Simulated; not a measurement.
# HfO2: random displacements

This session takes HfO2 and sets out to compute energies and forces of randomly disturbed cells.

Method: DFT LDA, scalar-relativistic, plane waves, PAW.

### 1 The starting structure

Symmetry: P4_2/mnm, No. 136, tetragonal system. The conventional cell has a = 4.814 Å, b = 4.814 Å, c = 3.205 Å, α = 90.00°, β = 90.00°, γ = 90.00°. Around Hf (site symmetry mmm) lie 6 O at 2.08 Å. O (site symmetry m2m) is surrounded by 3 Hf at 2.08 Å.

Coordinates:

```
CELL_PARAMETERS angstrom
4.81353 0.00000 0.00000
0.00000 4.81353 0.00000
0.00000 0.00000 3.20542
ATOMIC_POSITIONS crystal
Hf 0.00000 0.00000 0.00000
Hf 0.50000 0.50000 0.50000
O 0.19496 0.80504 0.50000
O 0.30504 0.30504 0.00000
O 0.69496 0.69496 0.00000
O 0.80504 0.19496 0.50000
```

It goes back to an entry of the Materials Project, which need not be the stable form.

The cell is taken as given, not relaxed at this level.

### 2 The reference cell

Reference values: F = -33185.8559 eV; pressure -3.88 GPa; largest force 0.036 eV/Å; gap on the mesh 3.82 eV. It was computed beforehand with the settings of the runs below.

### 3 Setting up random displacements

All atoms are moved at random with no net shift, in some cells together with a random strain.

### 4 rms move = 0.184 Å

input.yaml

```yaml
crystal:
  lattice:
    - [4.62898738, -0.0367774965, -0.1444525196]
    - [-0.0367774965, 4.8003700744, -0.1233303487]
    - [-0.0961934473, -0.0821278261, 3.1893573088]
  atoms:
    - { symbol: Hf, position: [-0.0013470215, 0.0181560117, 0.0207116977] }
    - { symbol: Hf, position: [0.5173884387, 0.4902208981, 0.481238216] }
    - { symbol: O, position: [0.1817742806, 0.7792339114, 0.5327576514] }
    - { symbol: O, position: [0.2714544224, 0.2957286449, 0.0490074498] }
    - { symbol: O, position: [0.7209405654, 0.7161042097, -0.080655921] }
    - { symbol: O, position: [0.8097893144, 0.2005563242, 0.4969409061] }
basis:
  ecutwfc: 420
kpoints:
  mp_grid: { grid: [6, 6, 8] }
hamiltonian:
  xc: lda
scf:
  occupations: { method: gaussian, width: 0.05 }
output:
  forces: true
  stress: true
  eigenvalues: true
```

Command:

```sh
$ dft run input.yaml --threads 2 --pin off --max-ram 5120MiB --backend cpu --events-out ev --progress --plain --runs-dir out
```

The log of the run, shortened:

```text
Warning: RAYON_NUM_THREADS=2 ignored (pool sized by the plan → 2); use --threads N
[...]
Pseudopotentials: kind: paw
Pseudopotential: Hf, paw, valence charge 26, recommended cutoff 420 eV (normal), Hf.paw
Pseudopotential: O, paw, valence charge 6, recommended cutoff 420 eV (normal), O.paw
Functional definition: SPW92
[...]
Crystal: 6 atoms, lattice volume = 70.751 Å³
Basis set: ecut = 420 eV, 1383 PW (Γ)
Bands: 46, of which v1, the nominal top of the filled ones, is band 38 counted from 1 (37 counted from 0)
Symmetry: 1 space group operations
Space group: P1 (ITA 1), of the structure as read, at distance tolerance 4.1e-5 Å
k-points: 148 of 288 (time reversal used)
[...]
SCF iter   1: F=—  HF=-33183.604326 eV  |F-HF|=—  |Δ(HF+E_count)|=         —  Δρ=1.99e-2  dr2=2.50e-1  ethr=1.77e-3  ⟨swp⟩=6.0  Hψ=23071  notcnv=0  defer=28
[...]
SCF iter   8: F=-33183.540737 eV  HF=-33183.540737 eV  |F-HF|=2.14e-8  |Δ(HF+E_count)|=   6.25e-8  Δρ=8.32e-6  dr2=6.24e-8  ethr=1.32e-10  ⟨swp⟩=7.4  Hψ=29626  notcnv=0
[...]
SCF converged after 8 iterations
Free energy (F): -33183.540737 eV
[...]
E sigma→0 (E₀):  -33183.540737 eV
Fermi energy:    15.116376 eV
[...]
--- Forces (eV/Å), atoms counted from 1 ---
  atom   1  Hf    -0.18882665    -4.17857692    -0.11833686
  atom   2  Hf    -1.22528310     2.49976455     0.06087064
  atom   3  O      0.71015136     0.74427449    -0.93242062
  atom   4  O      3.98180873     3.31625124    -2.81505930
  atom   5  O     -2.61925677    -2.34117796     2.89352814
  atom   6  O     -0.65865661    -0.04051749     0.91142209
[...]
--- Stress (GPa, compression-positive) ---
       26.757330      19.087731      11.896294
       19.087731      23.102143      16.861789
       11.896293      16.861788      11.097543
  P = ⅓ Tr σ = 20.3190 GPa (203.190 kbar)
--- Band table (eV; the first three rows and the last of 148) ---
[...]
```

Wall time 21 s (2 threads of Arm Neoverse V2, shared host); peak memory 0.56 GiB.

### 5 At rms move = 0.045 Å

input.yaml

```yaml
crystal:
  lattice:
    - [4.81353299, 0.0, 0.0]
    - [0.0, 4.81353299, 0.0]
    - [0.0, 0.0, 3.20541541]
  atoms:
    - { symbol: Hf, position: [0.0049549911, -0.0035705241, -0.0011397991] }
    - { symbol: Hf, position: [0.5052770804, 0.4990740888, 0.5079905889] }
    - { symbol: O, position: [0.2007277719, 0.8145287191, 0.4834338178] }
    - { symbol: O, position: [0.3049757518, 0.3049141671, -0.0018169526] }
    - { symbol: O, position: [0.6877482895, 0.6902819565, 0.0074938566] }
    - { symbol: O, position: [0.7963161153, 0.1947715926, 0.5040384885] }
basis:
  ecutwfc: 420
kpoints:
  mp_grid: { grid: [6, 6, 8] }
hamiltonian:
  xc: lda
scf:
  occupations: { method: gaussian, width: 0.05 }
output:
  forces: true
  stress: true
  eigenvalues: true
```

Command:

```sh
$ dft run input.yaml --threads 2 --pin off --max-ram 5120MiB --backend cpu --events-out ev --progress --plain --runs-dir out
```

The log of the run, shortened:

```text
[...]
SCF converged after 8 iterations
Free energy (F): -33185.779668 eV
[...]
E sigma→0 (E₀):  -33185.779668 eV
Fermi energy:    14.193087 eV
[...]
--- Forces (eV/Å), atoms counted from 1 ---
  atom   1  Hf    -0.33860586     0.45208274    -0.20273003
  atom   2  Hf    -0.42708442    -0.22730950    -0.11568747
  atom   3  O     -0.21151858    -0.25194548     0.67038418
  atom   4  O     -0.39127313    -0.05632697     0.15014953
  atom   5  O      0.73477620     0.57676139    -0.23811509
  atom   6  O      0.63377179    -0.49324143    -0.26399068
[...]
--- Stress (GPa, compression-positive) ---
       -3.180615      -0.633671       0.746406
       -0.633671      -2.863262      -1.665294
        0.746406      -1.665293      -3.490603
  P = ⅓ Tr σ = -3.1782 GPa (-31.782 kbar)
--- Band table (eV; the first three rows and the last of 148) ---
[...]
```

Wall time 21 s (2 threads of Arm Neoverse V2, shared host); peak memory 0.57 GiB.

### 6 At rms move = 0.544 Å

input.yaml

```yaml
crystal:
  lattice:
    - [5.119059184, -0.0865201101, -0.2411787809]
    - [-0.0865201101, 4.6094740199, -0.0660372265]
    - [-0.1606051485, -0.0439753386, 3.1174314077]
  atoms:
    - { symbol: Hf, position: [0.0740798166, 0.0400947126, -0.0054685227] }
    - { symbol: Hf, position: [0.5181217543, 0.3824564297, 0.4768916003] }
    - { symbol: O, position: [0.0974343462, 0.8314451598, 0.3352827016] }
    - { symbol: O, position: [0.2383301774, 0.2723219629, 0.1386350372] }
    - { symbol: O, position: [0.7107629205, 0.8114282395, 0.0376346549] }
    - { symbol: O, position: [0.861270985, 0.1622534954, 0.5170245287] }
basis:
  ecutwfc: 420
kpoints:
  mp_grid: { grid: [6, 6, 8] }
hamiltonian:
  xc: lda
scf:
  occupations: { method: gaussian, width: 0.05 }
output:
  forces: true
  stress: true
  eigenvalues: true
```

Command:

```sh
$ dft run input.yaml --threads 2 --pin off --max-ram 5120MiB --backend cpu --events-out ev --progress --plain --runs-dir out
```

The log of the run, shortened:

```text
Warning: RAYON_NUM_THREADS=2 ignored (pool sized by the plan → 2); use --threads N
[...]
[... 4 set-up lines as earlier in the session ...]
[...]
Crystal: 6 atoms, lattice volume = 73.341 Å³
Basis set: ecut = 420 eV, 1437 PW (Γ)
Bands: 46, of which v1, the nominal top of the filled ones, is band 38 counted from 1 (37 counted from 0)
[... 1 set-up line as earlier in the session ...]
Space group: P1 (ITA 1), of the structure as read, at distance tolerance 4.2e-5 Å
k-points: 148 of 288 (time reversal used)
[...]
SCF iter   1: F=—  HF=-33158.814756 eV  |F-HF|=—  |Δ(HF+E_count)|=         —  Δρ=5.22e-2  dr2=2.26e0  ethr=1.77e-3  ⟨swp⟩=4.9  Hψ=28694  notcnv=0  defer=2
[...]
SCF iter  12: F=-33158.368917 eV  HF=-33158.368917 eV  |F-HF|=2.55e-8  |Δ(HF+E_count)|=   2.76e-9  Δρ=4.55e-6  dr2=1.79e-8  ethr=1.32e-10  ⟨swp⟩=10.2  Hψ=31113  notcnv=0
[...]
SCF converged after 12 iterations
Free energy (F): -33158.368917 eV
[...]
E sigma→0 (E₀):  -33158.368708 eV
Entropy (-TS):   -0.000416 eV (-0.069 meV/atom)
Fermi energy:    13.781592 eV
[...]
--- Forces (eV/Å), atoms counted from 1 ---
  atom   1  Hf   -33.43528296   -25.18816877   -39.42382016
  atom   2  Hf    10.82378177     5.23238301     4.89992730
  atom   3  O      6.58093738   -25.85781392    26.71814631
  atom   4  O     29.95578582    43.63277810    12.13302663
  atom   5  O     -6.61063077    -4.58239269    -0.76278744
  atom   6  O     -7.31449845     6.76316945    -3.56447799
[...]
--- Stress (GPa, compression-positive) ---
       92.993873      79.172197      57.324105
       79.172198     149.969808     -12.178189
       57.324106     -12.178188     106.509837
  P = ⅓ Tr σ = 116.4912 GPa (1164.912 kbar)
--- Band table (eV; the first three rows and the last of 148) ---
[...]
```

It took 30 s on 2 threads of Arm Neoverse V2, shared host; peak memory 0.57 GiB.

### 7 At rms move = 0.187 Å

input.yaml

```yaml
crystal:
  lattice:
    - [4.4595677673, 0.1775524761, 0.0519289111]
    - [0.1775524761, 4.6393544109, -0.0760000269]
    - [0.0345803659, -0.0506097409, 3.185926848]
  atoms:
    - { symbol: Hf, position: [-0.0047438973, 0.0052322308, 0.0196682609] }
    - { symbol: Hf, position: [0.5351942795, 0.468555199, 0.4897677472] }
    - { symbol: O, position: [0.1725394752, 0.7864601943, 0.4908797757] }
    - { symbol: O, position: [0.3354531339, 0.3075034623, -0.0489738805] }
    - { symbol: O, position: [0.6617545848, 0.6923169614, 0.0232798969] }
    - { symbol: O, position: [0.7998024239, 0.2399319522, 0.5253781997] }
basis:
  ecutwfc: 420
kpoints:
  mp_grid: { grid: [6, 6, 8] }
hamiltonian:
  xc: lda
scf:
  occupations: { method: gaussian, width: 0.05 }
output:
  forces: true
  stress: true
  eigenvalues: true
  write_density: true
  write_potential: true
  elf: true
  volumetric_format: npy
```

Command:

```sh
$ dft run input.yaml --threads 2 --pin off --max-ram 5120MiB --backend cpu --events-out ev --progress --plain --runs-dir out
```

The log of the run:

```text
Warning: RAYON_NUM_THREADS=2 ignored (pool sized by the plan → 2); use --threads N
Engine: dft, aarch64-unknown-linux-gnu
[... 4 set-up lines as earlier in the session ...]
  exchange = slater_x
  correlation = pw_c
Crystal: 6 atoms, lattice volume = 65.788 Å³
Basis set: ecut = 420 eV, 1301 PW (Γ)
Bands: 46, of which v1, the nominal top of the filled ones, is band 38 counted from 1 (37 counted from 0)
[... 1 set-up line as earlier in the session ...]
Space group: P1 (ITA 1), of the structure as read, at distance tolerance 4.0e-5 Å
k-points: 148 of 288 (time reversal used)
Non-local potential: Hf, projectors of the file, l = 0: 3, l = 1: 2, l = 2: 2, l = 3: 3
Non-local potential: O, projectors of the file, l = 0: 2, l = 1: 2, l = 2: 1
PAW form: soft (Blöchl's): semilocal exchange-correlation on the pseudo side does not see the compensation charge
PAW frozen core: Hf, regenerated for the run's functional, and the local potential with it (the file was generated under x = pbe(κ = 0.804, μ = 0.2195149727645171), c = pbe(β = 0.06672455060314922))
PAW frozen core: O, regenerated for the run's functional, and the local potential with it (the file was generated under x = pbe(κ = 0.804, μ = 0.2195149727645171), c = pbe(β = 0.06672455060314922))
PAW one-centre angular grid: Hf, 590 points (default); XC on 64 Gauss nodes
PAW one-centre angular grid: O, 110 points (default); XC on 64 Gauss nodes
Initial density: superposition of atomic densities (neutral atoms: chi_scale 0, normalization atom), corrected by the library's trained network
Initial wavefunctions: pseudopotential atomic-orbital guess
Functional: x = slater, c = lda
SCF iter   1: F=—  HF=-33180.219633 eV  |F-HF|=—  |Δ(HF+E_count)|=         —  Δρ=2.15e-2  dr2=2.84e-1  ethr=1.77e-3  ⟨swp⟩=5.9  Hψ=23738  notcnv=0  defer=10
preconditioner: auto → Resta (q_TF=auto, 2.795 Å⁻¹)  ε∞=5.5  [insulator: Δε(μ)=2.816 eV  Ē_g=18.237 eV  σ=0.050 eV  W_gap=1.00  n_scr=26 (ndim 8)  ℏωp=38.8 eV  f_vac=0.056  D(μ)=0.00/eV (n_scr^D=0)  ε∞_Penn≈5.5]
SCF iter   2: F=—  HF=-33180.147398 eV  |F-HF|=—  |Δ(HF+E_count)|=   7.22e-2  Δρ=6.53e-3  dr2=1.28e-2  ethr=3.73e-4  ⟨swp⟩=2.0  Hψ=12834  notcnv=0  defer=502
SCF iter   3: F=—  HF=-33180.143641 eV  |F-HF|=—  |Δ(HF+E_count)|=   3.76e-3  Δρ=3.25e-3  dr2=5.16e-3  ethr=1.69e-5  ⟨swp⟩=2.0  Hψ=10568  notcnv=0  defer=502
SCF iter   4: F=—  HF=-33180.142315 eV  |F-HF|=—  |Δ(HF+E_count)|=   1.33e-3  Δρ=8.97e-4  dr2=5.86e-4  ethr=6.79e-6  ⟨swp⟩=2.0  Hψ=11635  notcnv=0  defer=502
SCF iter   5: F=—  HF=-33180.142012 eV  |F-HF|=—  |Δ(HF+E_count)|=   3.03e-4  Δρ=3.58e-4  dr2=9.61e-5  ethr=7.71e-7  ⟨swp⟩=2.0  Hψ=12093  notcnv=0  defer=502
SCF iter   6: F=—  HF=-33180.141986 eV  |F-HF|=—  |Δ(HF+E_count)|=   2.56e-5  Δρ=2.13e-4  dr2=2.87e-5  ethr=1.26e-7  ⟨swp⟩=2.0  Hψ=11794  notcnv=0  defer=502
SCF iter   7: F=—  HF=-33180.141978 eV  |F-HF|=—  |Δ(HF+E_count)|=   8.66e-6  Δρ=4.54e-5  dr2=1.27e-6  ethr=3.78e-8  ⟨swp⟩=2.0  Hψ=10828  notcnv=0  defer=502
SCF iter   8: F=—  HF=-33180.141978 eV  |F-HF|=—  |Δ(HF+E_count)|=   6.74e-8  Δρ=1.96e-5  dr2=2.59e-7  ethr=1.67e-9  ⟨swp⟩=2.0  Hψ=11788  notcnv=0  defer=502
SCF iter   9: F=-33180.141978 eV  HF=-33180.141978 eV  |F-HF|=6.82e-8  |Δ(HF+E_count)|=   1.81e-7  Δρ=1.15e-5  dr2=6.47e-8  ethr=1.32e-10  ⟨swp⟩=14.5  Hψ=61470  notcnv=0
SCF 1 converged in 9 iterations: F = -33180.141978 eV  dr2 = 6.47e-8
SCF converged after 9 iterations
Free energy (F): -33180.141978 eV
Harris-Foulkes:  -33180.141978 eV  (|F-HF|=6.82e-8)
Internal energy: -33180.141978 eV  (E = F + TS)
E sigma→0 (E₀):  -33180.141978 eV
Fermi energy:    16.419468 eV
--- Per-component energies (eV) ---
  E_band       = 59.715211
  E_kinetic    = 1575.993392
  E_local      = -12466.007784  (includes V_loc(G=0)·N_el)
  E_nonlocal   = -2253.834928
  E_hartree    = 5728.744699
  E_xc         = -892.929889
  E_vxc        = -916.122271  (∫ρ·V_xc dr)
  E_paw        = -13972.125213  (= ΣΔE_a)
  E_vpaw       = 2662.201202  (= ΣTr[D̂ρ^β])
  E_aug_tail   = 0.010275  (compensation charges beyond the density's cutoff)
  E_ewald      = -10905.294700
  E_core_change = 5.302171  (= ΣΔE_core)
  E_smearing   = -0.000000  (= −TS)
  E_closure    = 0.000000  (closes the sum)
  Σ components = -33180.141978   (vs F -33180.141978, Δ=0.00e0)
--- Forces (eV/Å), atoms counted from 1 ---
  atom   1  Hf     1.83539753    -2.53832696    -0.75731759
  atom   2  Hf   -18.44400497    17.36599162    -2.65015988
  atom   3  O     -1.99047542     2.12227598     0.49776662
  atom   4  O     -3.62024360    -3.58063092     3.06899716
  atom   5  O      2.82466307     3.62670186    -1.90599057
  atom   6  O     19.39494561   -16.99626006     1.74678573
  max |Σ_I F_I| component: 2.82e-4 eV/Å
--- Stress (GPa, compression-positive) ---
       73.611452     -59.332260      -3.057108
      -59.332261      60.909956     -10.782586
       -3.057108     -10.782587      27.802679
  P = ⅓ Tr σ = 54.1080 GPa (541.080 kbar)
--- Band table (eV; the first three rows and the last of 148) ---
  k-point 0: bands = ["-46.0005", "-44.2764", "-15.8300", "-14.7926", "-14.7144", "-14.5986", "-13.3769", "-12.9421", "-3.4349", "-2.1397", "-0.5901", "-0.3595", "4.0680", "4.0935", "4.1038", "4.1284", "4.1392", "4.1789", "4.2198", "5.8692", "5.9237", "5.9882", "6.2199", "6.2450", "6.2715", "6.3179", "8.4510", "8.7919", "8.9815", "9.4646", "10.9774", "12.2031", "12.5827", "13.3651", "13.9597", "14.1317", "14.4562", "14.8842", "17.9547", "19.2802", "19.8052", "20.1762", "21.5130", "21.8128", "23.6041", "24.5460"]
  k-point 1: bands = ["-45.9969", "-44.2724", "-15.8041", "-14.8256", "-14.7069", "-14.6766", "-13.3778", "-13.0568", "-3.2120", "-1.9492", "-0.7211", "-0.5078", "4.0729", "4.0943", "4.1047", "4.1245", "4.1419", "4.1676", "4.2008", "5.8736", "5.9221", "5.9798", "6.2225", "6.2364", "6.2595", "6.3062", "8.6445", "8.9097", "9.1182", "9.6197", "11.1047", "12.1959", "12.2716", "13.2649", "13.5223", "14.0839", "14.5137", "14.7240", "18.2910", "19.3700", "19.8483", "20.2146", "21.6443", "22.0371", "23.6127", "24.5333"]
  k-point 2: bands = ["-45.9881", "-44.2627", "-15.7506", "-14.9797", "-14.7754", "-14.6829", "-13.5273", "-13.1613", "-2.6958", "-1.5299", "-1.0160", "-0.8276", "4.0852", "4.0964", "4.1046", "4.1183", "4.1404", "4.1528", "4.1674", "5.8806", "5.9154", "5.9589", "6.2204", "6.2324", "6.2473", "6.2828", "8.9300", "9.1826", "9.4641", "10.1671", "11.3296", "11.5904", "12.2766", "12.5169", "13.4796", "13.9815", "14.2243", "14.3540", "19.0265", "19.4026", "20.0231", "20.4978", "22.0722", "22.6518", "23.3704", "24.8287"]
  k-point 147: bands = ["-45.9756", "-44.2487", "-15.7558", "-15.1537", "-14.8686", "-14.6645", "-13.8953", "-13.1053", "-2.0113", "-1.5843", "-1.3413", "-0.5878", "4.0873", "4.0885", "4.1020", "4.1165", "4.1225", "4.1670", "4.1750", "5.8848", "5.9110", "5.9507", "6.2186", "6.2454", "6.2568", "6.2750", "8.4707", "9.7142", "10.1827", "10.5620", "10.9663", "11.5909", "11.8914", "13.0570", "13.6148", "13.9979", "14.3085", "14.5015", "18.8636", "20.0256", "20.4223", "21.3819", "21.9848", "22.8103", "23.8755", "24.2407"]
```

Run time: 30 s. Hardware: 2 threads of Arm Neoverse V2, shared host; peak memory 0.55 GiB.

Density in a lattice plane of the grid's cell (edges 4.46 and 4.64 Å, at 0.490 of the third edge), which holds Hf and O.

Values in e/Å³, 12 rows by 12 columns:
```
 0.51  1.31  1.87  1.06  0.34  0.10  0.04  0.04  0.05  0.06  0.10  0.20
 0.86  3.87  6.46  3.94  0.92  0.20  0.07  0.06  0.06  0.06  0.08  0.22
 0.72  3.70  6.94  4.79  1.20  0.29  0.15  0.12  0.10  0.08  0.08  0.18
 0.30  1.07  2.25  1.70  0.74  0.71  1.04  0.77  0.30  0.11  0.07  0.10
 0.10  0.22  0.38  0.42  0.87  4.22  9.47  7.62  2.14  0.29  0.08  0.06
 0.05  0.06  0.10  0.19  1.44 10.65 28.06 25.10  7.34  0.82  0.17  0.08
 0.09  0.05  0.06  0.13  0.97  7.88 23.19 22.54  7.22  1.40  0.66  0.27
 0.24  0.07  0.06  0.09  0.30  1.75  5.28  5.61  3.16  3.89  3.38  1.07
 0.45  0.11  0.06  0.08  0.11  0.22  0.49  0.84  2.51  6.84  6.83  2.59
 0.45  0.13  0.07  0.06  0.07  0.07  0.11  0.30  1.23  3.84  4.75  1.97
 0.29  0.16  0.12  0.08  0.06  0.04  0.05  0.11  0.33  0.77  1.02  0.65
 0.28  0.37  0.38  0.25  0.11  0.05  0.03  0.04  0.09  0.16  0.23  0.24
```
Columns run along the first of these edges and rows up along the second, over one cell in 12 and 12 even steps from the bottom left corner. Atoms in the plane (fractional): Hf at (0.54, 0.47), O at (0.17, 0.79), O at (0.80, 0.24).

ELF in the same plane.

Ten even steps from '0' (0.01) to '9' (0.85):
```
467888875310000000001112
789999987520000000000124
898767898631000000000146
998535899631000000000147
898656898520000000000136
799989996311111000000025
589999863235554310000002
257787422478888752000001
013442114799999974100000
000000015899999996200000
000000014799999985223431
200000002689999864468875
410000001368997545799997
630000000134554358877898
741000000001112588634799
741000000000013699755899
631000000000013799888998
311110000000013578999985
111233210000001246777642
124566542100000012333211
```
Columns run along the first of these edges and rows up along the second, over one cell in 24 and 20 even steps from the bottom left corner. Atoms in the plane (fractional): Hf at (0.54, 0.47), O at (0.17, 0.79), O at (0.80, 0.24).

Both are smooth fields of the valence electrons: close to the nuclei they are not physical.

Maxima of ELF outside the ion cores: 0.84 beside O, off the lines to its neighbours, 0.6 Å from O; 0.84 in the shell around O, 0.6 Å from O.

### 8 Point rms move = 0.291 Å

input.yaml

```yaml
crystal:
  lattice:
    - [4.7567193773, 0.3191575517, 0.1208096379]
    - [0.3191575517, 4.5510798036, 0.2121719801]
    - [0.0804492409, 0.1412890149, 3.2339441758]
  atoms:
    - { symbol: Hf, position: [0.042184592, 0.0164386739, -0.0527604353] }
    - { symbol: Hf, position: [0.5092943017, 0.4714284178, 0.4987970428] }
    - { symbol: O, position: [0.2369571887, 0.793014407, 0.5260955963] }
    - { symbol: O, position: [0.3268543882, 0.3109681811, 0.0440140387] }
    - { symbol: O, position: [0.6843545729, 0.679718954, 0.0354882574] }
    - { symbol: O, position: [0.7003549565, 0.2284313662, 0.4483655] }
basis:
  ecutwfc: 420
kpoints:
  mp_grid: { grid: [6, 6, 8] }
hamiltonian:
  xc: lda
scf:
  occupations: { method: gaussian, width: 0.05 }
output:
  forces: true
  stress: true
  eigenvalues: true
```

Command:

```sh
$ dft run input.yaml --threads 2 --pin off --max-ram 5120MiB --backend cpu --events-out ev --progress --plain --runs-dir out
```

The log of the run, shortened:

```text
Warning: RAYON_NUM_THREADS=2 ignored (pool sized by the plan → 2); use --threads N
[...]
[... 4 set-up lines as earlier in the session ...]
[...]
Crystal: 6 atoms, lattice volume = 69.504 Å³
Basis set: ecut = 420 eV, 1373 PW (Γ)
Bands: 46, of which v1, the nominal top of the filled ones, is band 38 counted from 1 (37 counted from 0)
[... 2 set-up lines as earlier in the session ...]
k-points: 148 of 288 (time reversal used)
[...]
SCF iter   1: F=—  HF=-33170.064595 eV  |F-HF|=—  |Δ(HF+E_count)|=         —  Δρ=4.45e-2  dr2=1.59e0  ethr=1.77e-3  ⟨swp⟩=4.7  Hψ=26938  notcnv=0  defer=2
[...]
SCF iter  11: F=-33169.634878 eV  HF=-33169.634878 eV  |F-HF|=1.63e-8  |Δ(HF+E_count)|=   4.38e-8  Δρ=7.01e-6  dr2=3.39e-8  ethr=1.32e-10  ⟨swp⟩=9.8  Hψ=29782  notcnv=0
[...]
SCF converged after 11 iterations
Free energy (F): -33169.634878 eV
[...]
E sigma→0 (E₀):  -33169.634878 eV
Fermi energy:    15.925151 eV
[...]
--- Forces (eV/Å), atoms counted from 1 ---
  atom   1  Hf    -0.62943975    -0.77023527     2.39810552
  atom   2  Hf   -30.69218321    42.00784488    10.58739236
  atom   3  O     -8.34961276     8.63274965    -1.54583502
  atom   4  O     -4.86863946    -2.79581409    -1.03576724
  atom   5  O      3.37435097     2.81305224    -3.08179759
  atom   6  O     41.16535046   -49.88759762    -7.32202683
[...]
--- Stress (GPa, compression-positive) ---
       90.584848    -121.214426     -27.276203
     -121.214424     144.100927      13.361671
      -27.276203      13.361672      17.361403
  P = ⅓ Tr σ = 84.0157 GPa (840.157 kbar)
--- Band table (eV; the first three rows and the last of 148) ---
[...]
```

It took 26 s on 2 threads of Arm Neoverse V2, shared host; peak memory 0.56 GiB.

(Part 1 of 2 ends here.)
